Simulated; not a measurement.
# Ionisation of Ni: one atom, several choices of relativity

How much does the choice of relativity matter for taking an electron from Ni? Both Ni ([Ar] 3d8 4s2) and Ni⁺ ([Ar] 3d9) are run for each choice.

The numbers are computed with a radial shooting solver on a logarithmic mesh, Libxc functionals (Kohn-Sham, PBEsol, spin-unpolarised, spherical densities), except any that are marked as measured or tabulated.

**What was measured.**

From NIST Atomic Spectra Database: ionisation energy of Ni 7.63988 eV.

How close the calculation comes is told at the end.

### Step 1. What is computed

| Quantity | Value |
| --- | --- |
| element | nickel (Z = 28) |
| charge | 0 |
| electrons | 28 |
| configuration | [Ar] 3d8 4s2 |
| ion | Ni⁺, [Ar] 3d9 |
| choices | non-relativistic; scalar-relativistic; Dirac, 2j+1 shares; Dirac, low j first; scalar-relativistic, finite nucleus; Dirac, 2j+1 shares, finite nucleus; Dirac, c × 1.5; Dirac, c × 100; Dirac, c × 1.25 |

In the logs a row gives level, spin channel, occupation and eigenvalue; Etot, Ekin, Encl (electron-nucleus), Eh (Hartree) and Exc are energies, all in hartree; err is the last residual, it the number of iterations.

### Step 2. non-relativistic: Ni

Input:

```text
Z 28
configuration [Ar] 3d8 4s2 4p0 5s0
relativity non-relativistic
functional pbe_sol,pbe_sol
spin unpolarised
nucleus point
```

The log of the run:

```text
1s      1   2.0000        -298.20190207
2s      1   2.0000         -35.34803182
2p      1   6.0000         -30.86853069
3s      1   2.0000          -3.96059184
3p      1   6.0000          -2.59374216
3d      1   8.0000          -0.33971558
4s      1   2.0000          -0.20365996
4p      1   0.0000          -0.04518382
5s      1   0.0000          -0.00115903
Etot -1506.7100326621778
Ekin 1505.4528956899796
Encl -3597.6356980008186
Eh 646.8431665013802
Exc -61.370396852718784
err 3.7661212885624134e-09
it 15
```

Highest occupied level: 4s at -5.542 eV.

From the orbitals of this run (lengths in bohr):

| level | occupation | energy (eV) | <r> | outermost maximum (interpolated) | 90 % within | nodes |
| --- | --- | --- | --- | --- | --- | --- |
| 1s | 2 | -8114.5 | 0.05487 | 0.0362 | 0.0977 | 0 |
| 2s | 2 | -961.87 | 0.2485 | 0.208 | 0.384 | 1 |
| 2p | 6 | -839.98 | 0.2167 | 0.166 | 0.354 | 0 |
| 3s | 2 | -107.77 | 0.7504 | 0.648 | 1.13 | 2 |
| 3p | 6 | -70.579 | 0.7832 | 0.650 | 1.21 | 1 |
| 3d | 8 | -9.244 | 1.004 | 0.627 | 1.77 | 0 |
| 4s | 2 | -5.542 | 2.836 | 2.27 | 4.36 | 3 |
| 4p | 0 | -1.230 | 4.326 | 3.17 | 7.02 | 2 |

The radial density on a logarithmic grid:

| r (bohr) | 4πr²ρ (e/bohr) |
| --- | --- |
| 0.00179 | 0.5449 |
| 0.00276 | 1.225 |
| 0.00425 | 2.673 |
| 0.00655 | 5.577 |
| 0.0101 | 10.86 |
| 0.0155 | 19.02 |
| 0.0239 | 28.40 |
| 0.0369 | 33.65 |
| 0.0568 | 30.36 |
| 0.0875 | 26.77 |
| 0.135 | 34.66 |
| 0.206 | 36.12 |
| 0.317 | 19.74 |
| 0.489 | 17.90 |
| 0.752 | 18.72 |
| 1.16 | 7.890 |
| 1.79 | 2.345 |
| 2.75 | 0.9892 |
| 4.24 | 0.2592 |
| 6.52 | 0.02080 |

### Step 3. non-relativistic: Ni⁺

Input:

```text
Z 28
configuration [Ar] 3d9
relativity non-relativistic
functional pbe_sol,pbe_sol
spin unpolarised
nucleus point
```

The log of the run:

```text
1s      1   2.0000        -298.31316206
2s      1   2.0000         -35.42834466
2p      1   6.0000         -30.95191004
3s      1   2.0000          -4.07071721
3p      1   6.0000          -2.70930998
3d      1   9.0000          -0.47879287
Etot -1506.5018284638272
Ekin 1505.2524338919832
Encl -3593.9725132824024
Eh 643.6842123727462
Exc -61.46596144615384
err 3.451568785359854e-09
it 17
```

Δ-SCF with non-relativistic: 5.666 eV.

### Step 4. scalar-relativistic: Ni

Input:

```text
Z 28
configuration [Ar] 3d8 4s2 4p0 5s0
relativity scalar-relativistic
functional pbe_sol,pbe_sol
spin unpolarised
nucleus point
c 137.035999084
```

The log of the run:

```text
1s      1   2.0000        -301.50410483
2s      1   2.0000         -36.04595862
2p      1   6.0000         -31.02262423
3s      1   2.0000          -4.07099805
3p      1   6.0000          -2.61856217
3d      1   8.0000          -0.32709812
4s      1   2.0000          -0.20809712
4p      1   0.0000          -0.04381580
5s      1   0.0000          -0.00108030
Etot -1519.2358685150027
Ekin 1540.1679561376318
Encl -3647.8240141708984
Eh 650.3207061627793
Exc -61.90051664451532
err 4.478622576711273e-09
it 15
```

Highest occupied level: 4s at -5.663 eV.

### Step 5. scalar-relativistic: Ni⁺

Input:

```text
Z 28
configuration [Ar] 3d9
relativity scalar-relativistic
functional pbe_sol,pbe_sol
spin unpolarised
nucleus point
c 137.035999084
```

The log of the run:

```text
1s      1   2.0000        -301.62594112
2s      1   2.0000         -36.13637528
2p      1   6.0000         -31.11603149
3s      1   2.0000          -4.18954889
3p      1   6.0000          -2.74324468
3d      1   9.0000          -0.47573177
Etot -1519.0056403598385
Ekin 1539.9215991048677
Encl -3643.840782318771
Eh 646.8984199734334
Exc -61.984877119368804
err 2.4311492408461774e-09
it 17
```

scalar-relativistic gives an ionisation energy of 6.265 eV.

### Step 6. Dirac, 2j+1 shares: Ni

Input:

```text
Z 28
configuration [Ar] 3d8 4s2 4p0 5s0
relativity Dirac
functional pbe_sol,pbe_sol
spin unpolarised
j_filling average
nucleus point
c 137.035999084
```

The log of the run:

```text
1s1/2   1   2.0000        -301.43099530
2s1/2   1   2.0000         -36.03425071
2p1/2   1   2.0000         -31.44177137
2p3/2   1   4.0000         -30.80022872
3s1/2   1   2.0000          -4.06994459
3p1/2   1   2.0000          -2.67246314
3p3/2   1   4.0000          -2.59121588
3d3/2   1   3.2000          -0.33238323
3d5/2   1   4.8000          -0.32358097
4s1/2   1   2.0000          -0.20807981
4p1/2   1   0.0000          -0.04515217
4p3/2   1   0.0000          -0.04317627
5s1/2   1   0.0000          -0.00108062
Etot -1519.2775686321947
Ekin 1543.6807842769879
Encl -3651.6123084802
Eh 650.601535271334
Exc -61.94757970031615
err 4.586103725033913e-09
it 15
```

Highest occupied level: 4s1/2 at -5.662 eV.

### Step 7. Dirac, 2j+1 shares: Ni⁺

Input: that of step 6 with these lines changed.

```diff
@@ -1,3 +1,3 @@
 Z 28
-configuration [Ar] 3d8 4s2 4p0 5s0
+configuration [Ar] 3d9
 relativity Dirac
```

The log of the run:

```text
1s1/2   1   2.0000        -301.55328208
2s1/2   1   2.0000         -36.12477224
2p1/2   1   2.0000         -31.53552055
2p3/2   1   4.0000         -30.89365548
3s1/2   1   2.0000          -4.18851385
3p1/2   1   2.0000          -2.79628486
3p3/2   1   4.0000          -2.71635768
3d3/2   1   3.6000          -0.48062894
3d5/2   1   5.4000          -0.47248883
Etot -1519.0473420779194
Ekin 1543.4142266960184
Encl -3647.606980198896
Eh 647.1769887651914
Exc -62.03157734023307
err 2.2674441258342003e-09
it 17
```

Δ-SCF with Dirac, 2j+1 shares: 6.265 eV.

### Step 8. Dirac, low j first: Ni

Input:

```text
Z 28
configuration [Ar] 3d8 4s2 4p0 5s0
relativity Dirac
functional pbe_sol,pbe_sol
spin unpolarised
j_filling energy
nucleus point
c 137.035999084
```

The log of the run:

```text
1s1/2   1   2.0000        -301.42872107
2s1/2   1   2.0000         -36.03211937
2p1/2   1   2.0000         -31.43957152
2p3/2   1   4.0000         -30.79803535
3s1/2   1   2.0000          -4.06905511
3p1/2   1   2.0000          -2.67160670
3p3/2   1   4.0000          -2.59037423
3d3/2   1   4.0000          -0.33168409
3d5/2   1   4.0000          -0.32288830
4s1/2   1   2.0000          -0.20802592
4p1/2   1   0.0000          -0.04514234
4p3/2   1   0.0000          -0.04316744
5s1/2   1   0.0000          -0.00108162
Etot -1519.2846078542782
Ekin 1543.7016870121838
Encl -3651.673470661156
Eh 650.6367022296206
Exc -61.94952643492657
err 4.577390414618089e-09
it 15
```

4s1/2 is the highest filled level (-5.661 eV).

### Step 9. Dirac, low j first: Ni⁺

Input: that of step 8 with these lines changed.

```diff
@@ -1,3 +1,3 @@
 Z 28
-configuration [Ar] 3d8 4s2 4p0 5s0
+configuration [Ar] 3d9
 relativity Dirac
```

The log of the run:

```text
1s1/2   1   2.0000        -301.55219309
2s1/2   1   2.0000         -36.12374943
2p1/2   1   2.0000         -31.53446634
2p3/2   1   4.0000         -30.89260425
3s1/2   1   2.0000          -4.18806212
3p1/2   1   2.0000          -2.79584990
3p3/2   1   4.0000          -2.71592968
3d3/2   1   4.0000          -0.48028361
3d5/2   1   5.0000          -0.47214674
Etot -1519.0505974730934
Ekin 1543.4238954137993
Encl -3647.636383152688
Eh 647.1944211130391
Exc -62.03253084724355
err 2.265803654535009e-09
it 17
```

Dirac, low j first gives an ionisation energy of 6.368 eV.

### Step 10. scalar-relativistic, finite nucleus: Ni

Input:

```text
Z 28
configuration [Ar] 3d8 4s2 4p0 5s0
relativity scalar-relativistic
functional pbe_sol,pbe_sol
spin unpolarised
nucleus finite rms 3.7757 fm
c 137.035999084
```

The log of the run:

```text
1s      1   2.0000        -301.50159105
2s      1   2.0000         -36.04572521
2p      1   6.0000         -31.02264750
3s      1   2.0000          -4.07096469
3p      1   6.0000          -2.61856615
3d      1   8.0000          -0.32710055
4s      1   2.0000          -0.20809596
4p      1   0.0000          -0.04381653
5s      1   0.0000          -0.00108032
Etot -1519.2299583806748
Ekin 1540.1484324044993
Encl -3647.7981588528796
Eh 650.3201387924821
Exc -61.90037072477641
err 4.5169738570514905e-09
it 15
```

The top filled level is 4s, -5.663 eV.

### Step 11. scalar-relativistic, finite nucleus: Ni⁺

Input: that of step 10 with these lines changed.

```diff
@@ -1,3 +1,3 @@
 Z 28
-configuration [Ar] 3d8 4s2 4p0 5s0
+configuration [Ar] 3d9
 relativity scalar-relativistic
```

The log of the run:

```text
1s      1   2.0000        -301.62342488
2s      1   2.0000         -36.13613961
2p      1   6.0000         -31.11605254
3s      1   2.0000          -4.18951362
3p      1   6.0000          -2.74324634
3d      1   9.0000          -0.47573199
Etot -1518.999735202818
Ekin 1539.9020915640995
Encl -3643.8150072957733
Eh 646.8979139600174
Exc -61.984733431161715
err 2.4319327539484e-09
it 17
```

Δ-SCF with scalar-relativistic, finite nucleus: 6.265 eV.

### Step 12. Dirac, 2j+1 shares, finite nucleus: Ni

Input:

```text
Z 28
configuration [Ar] 3d8 4s2 4p0 5s0
relativity Dirac
functional pbe_sol,pbe_sol
spin unpolarised
j_filling average
nucleus finite rms 3.7757 fm
c 137.035999084
```

The log of the run:

```text
1s1/2   1   2.0000        -301.42848437
2s1/2   1   2.0000         -36.03401766
2p1/2   1   2.0000         -31.44179374
2p3/2   1   4.0000         -30.80025198
3s1/2   1   2.0000          -4.06991128
3p1/2   1   2.0000          -2.67246698
3p3/2   1   4.0000          -2.59121984
3d3/2   1   3.2000          -0.33238567
3d5/2   1   4.8000          -0.32358339
4s1/2   1   2.0000          -0.20807865
4p1/2   1   0.0000          -0.04515290
4p3/2   1   0.0000          -0.04317700
5s1/2   1   0.0000          -0.00108064
Etot -1519.2716548323351
Ekin 1543.6598964540478
Encl -3651.5850808405244
Eh 650.6009592658863
Exc -61.947429711744675
err 4.582579025579603e-09
it 15
```

Highest occupied level: 4s1/2 at -5.662 eV.

### Step 13. Dirac, 2j+1 shares, finite nucleus: Ni⁺

Input: that of step 12 with these lines changed.

```diff
@@ -1,3 +1,3 @@
 Z 28
-configuration [Ar] 3d8 4s2 4p0 5s0
+configuration [Ar] 3d9
 relativity Dirac
```

The log of the run:

```text
1s1/2   1   2.0000        -301.55076868
2s1/2   1   2.0000         -36.12453692
2p1/2   1   2.0000         -31.53554070
2p3/2   1   4.0000         -30.89367654
3s1/2   1   2.0000          -4.18847862
3p1/2   1   2.0000          -2.79628639
3p3/2   1   4.0000          -2.71635933
3d3/2   1   3.6000          -0.48062916
3d5/2   1   5.4000          -0.47248904
Etot -1519.04143326106
Ekin 1543.3933566944356
Encl -3647.5798345227527
Eh 647.176474161979
Exc -62.03142959472211
err 2.2673279786786182e-09
it 17
```

Δ-SCF with Dirac, 2j+1 shares, finite nucleus: 6.265 eV.

### Step 14. Dirac, c × 1.5: Ni

Input:

```text
Z 28
configuration [Ar] 3d8 4s2 4p0 5s0
relativity Dirac
functional pbe_sol,pbe_sol
spin unpolarised
j_filling average
nucleus point
c 205.554
```

The log of the run:

```text
1s1/2   1   2.0000        -299.62060828
2s1/2   1   2.0000         -35.64900997
2p1/2   1   2.0000         -31.12012033
2p3/2   1   4.0000         -30.83872537
3s1/2   1   2.0000          -4.00845223
3p1/2   1   2.0000          -2.62818223
3p3/2   1   4.0000          -2.59265792
3d3/2   1   3.2000          -0.33646143
3d5/2   1   4.8000          -0.33252210
4s1/2   1   2.0000          -0.20557650
4p1/2   1   0.0000          -0.04516159
4p3/2   1   0.0000          -0.04429571
5s1/2   1   0.0000          -0.00112706
Etot -1512.2318215755602
Ekin 1522.1192298587148
Encl -3621.224203232745
Eh 648.4964507720947
Exc -61.62329897362485
err 4.597167148526924e-09
it 15
```

4s1/2 is the highest filled level (-5.594 eV).

### Step 15. Dirac, c × 1.5: Ni⁺

Input: that of step 14 with these lines changed.

```diff
@@ -1,3 +1,3 @@
 Z 28
-configuration [Ar] 3d8 4s2 4p0 5s0
+configuration [Ar] 3d9
 relativity Dirac
```

The log of the run:

```text
1s1/2   1   2.0000        -299.73674275
2s1/2   1   2.0000         -35.73384240
2p1/2   1   2.0000         -31.20808963
2p3/2   1   4.0000         -30.92655559
3s1/2   1   2.0000          -4.12230779
3p1/2   1   2.0000          -2.74739455
3p3/2   1   4.0000          -2.71245705
3d3/2   1   3.6000          -0.47959186
3d5/2   1   5.4000          -0.47595059
Etot -1512.01393538299
Ekin 1521.8899306509684
Encl -3617.410143872282
Eh 645.2200354550496
Exc -61.71375761672596
err 2.8652294302181778e-09
it 17
```

Δ-SCF with Dirac, c × 1.5: 5.929 eV.

### Step 16. Dirac, c × 100: Ni

Input:

```text
Z 28
configuration [Ar] 3d8 4s2 4p0 5s0
relativity Dirac
functional pbe_sol,pbe_sol
spin unpolarised
j_filling average
nucleus point
c 13703.59991
```

The log of the run:

```text
1s1/2   1   2.0000        -298.20221840
2s1/2   1   2.0000         -35.34809884
2p1/2   1   2.0000         -30.86858674
2p3/2   1   4.0000         -30.86852409
3s1/2   1   2.0000          -3.96060248
3p1/2   1   2.0000          -2.59374981
3p3/2   1   4.0000          -2.59374192
3d3/2   1   3.2000          -0.33971485
3d5/2   1   4.8000          -0.33971396
4s1/2   1   2.0000          -0.20366039
4p1/2   1   0.0000          -0.04518381
4p3/2   1   0.0000          -0.04518362
5s1/2   1   0.0000          -0.00115902
Etot -1506.711263885535
Ekin 1505.4565894566713
Encl -3597.6409357156294
Eh 646.8435354975157
Exc -61.37045312409249
err 3.766307889444166e-09
it 15
```

The top filled level is 4s1/2, -5.542 eV.

### Step 17. Dirac, c × 100: Ni⁺

Input: that of step 16 with these lines changed.

```diff
@@ -1,3 +1,3 @@
 Z 28
-configuration [Ar] 3d8 4s2 4p0 5s0
+configuration [Ar] 3d9
 relativity Dirac
```

The log of the run:

```text
1s1/2   1   2.0000        -298.31347948
2s1/2   1   2.0000         -35.42841269
2p1/2   1   2.0000         -30.95196712
2p3/2   1   4.0000         -30.95190443
3s1/2   1   2.0000          -4.07072868
3p1/2   1   2.0000          -2.70931845
3p3/2   1   4.0000          -2.70931069
3d3/2   1   3.6000          -0.47879304
3d5/2   1   5.4000          -0.47879222
Etot -1506.5030575269984
Ekin 1505.2561212617888
Encl -3593.9777172587874
Eh 643.6845550448973
Exc -61.466016574897246
err 3.451354019614344e-09
it 17
```

Dirac, c × 100 gives an ionisation energy of 5.666 eV.

### Step 18. Dirac, c × 1.25: Ni

Input:

```text
Z 28
configuration [Ar] 3d8 4s2 4p0 5s0
relativity Dirac
functional pbe_sol,pbe_sol
spin unpolarised
j_filling average
nucleus point
c 171.295
```

The log of the run:

```text
1s1/2   1   2.0000        -300.25309804
2s1/2   1   2.0000         -35.78345199
2p1/2   1   2.0000         -31.23241864
2p3/2   1   4.0000         -30.82533400
3s1/2   1   2.0000          -4.02988268
3p1/2   1   2.0000          -2.64361055
3p3/2   1   4.0000          -2.59216157
3d3/2   1   3.2000          -0.33502727
3d5/2   1   4.8000          -0.32936836
4s1/2   1   2.0000          -0.20644368
4p1/2   1   0.0000          -0.04515585
4p3/2   1   0.0000          -0.04390282
5s1/2   1   0.0000          -0.00111073
Etot -1514.6934296429242
Ekin 1529.614361109656
Encl -3631.803876099041
Eh 649.2324766741265
Exc -61.73639132766547
err 4.93404402478066e-09
it 15
```

4s1/2 is the highest filled level (-5.618 eV).

### Step 19. Dirac, c × 1.25: Ni⁺

Input: that of step 18 with these lines changed.

```diff
@@ -1,3 +1,3 @@
 Z 28
-configuration [Ar] 3d8 4s2 4p0 5s0
+configuration [Ar] 3d9
 relativity Dirac
```

The log of the run:

```text
1s1/2   1   2.0000        -300.37139054
2s1/2   1   2.0000         -35.87028197
2p1/2   1   2.0000         -31.32241708
2p3/2   1   4.0000         -30.91513005
3s1/2   1   2.0000          -4.14539106
3p1/2   1   2.0000          -2.76443863
3p3/2   1   4.0000          -2.71383456
3d3/2   1   3.6000          -0.47995211
3d5/2   1   5.4000          -0.47472052
Etot -1514.4712305719636
Ekin 1529.3721061037418
Encl -3627.9228350112826
Eh 645.9040840670846
Exc -61.82458573150727
err 2.648671669559922e-09
it 17
```

Dirac, c × 1.25 gives an ionisation energy of 6.046 eV.

### Step 20. All runs together

| relativity | E(Ni) (hartree) | Δ-SCF (eV) | −ε(HOMO) (eV) | <r> HOMO (bohr) | error (eV) |
| --- | --- | --- | --- | --- | --- |
| non-relativistic | -1506.71003 | 5.666 | 5.542 | 2.836 | -1.97 |
| scalar-relativistic | -1519.23587 | 6.265 | 5.663 | 2.794 | -1.38 |
| Dirac, 2j+1 shares | -1519.27757 | 6.265 | 5.662 | 2.795 | -1.38 |
| Dirac, low j first | -1519.28461 | 6.368 | 5.661 | 2.795 | -1.27 |
| scalar-relativistic, finite nucleus | -1519.22996 | 6.265 | 5.663 | 2.794 | -1.38 |
| Dirac, 2j+1 shares, finite nucleus | -1519.27165 | 6.265 | 5.662 | 2.795 | -1.38 |
| Dirac, c × 1.5 | -1512.23182 | 5.929 | 5.594 | 2.818 | -1.71 |
| Dirac, c × 100 | -1506.71126 | 5.666 | 5.542 | 2.836 | -1.97 |
| Dirac, c × 1.25 | -1514.69343 | 6.046 | 5.618 | 2.810 | -1.59 |

The NIST Atomic Spectra Database lists 7.640 eV (measured). Nearest is Dirac, low j first (-1.27 eV off), farthest non-relativistic (-1.97 eV). Runs with a scaled speed of light are not ranked. The ionisation energies span 0.70 eV, the total energies of Ni 342 eV: most of the change in the total cancels in the difference. From the non-relativistic level to Dirac, 2j+1 shares, finite nucleus the 1s level goes from -8114.5 to -8202.3 eV and the ionisation energy moves by +0.60 eV. Levels marked c × scale the speed of light and are no model of nature. Spin polarisation and multiplet splitting of open shells are left out at every level.

Time and hardware: 18 timed runs behind this needed 0.07 to 0.11 s of wall time each (median 0.09 s), on one thread (processor not recorded).
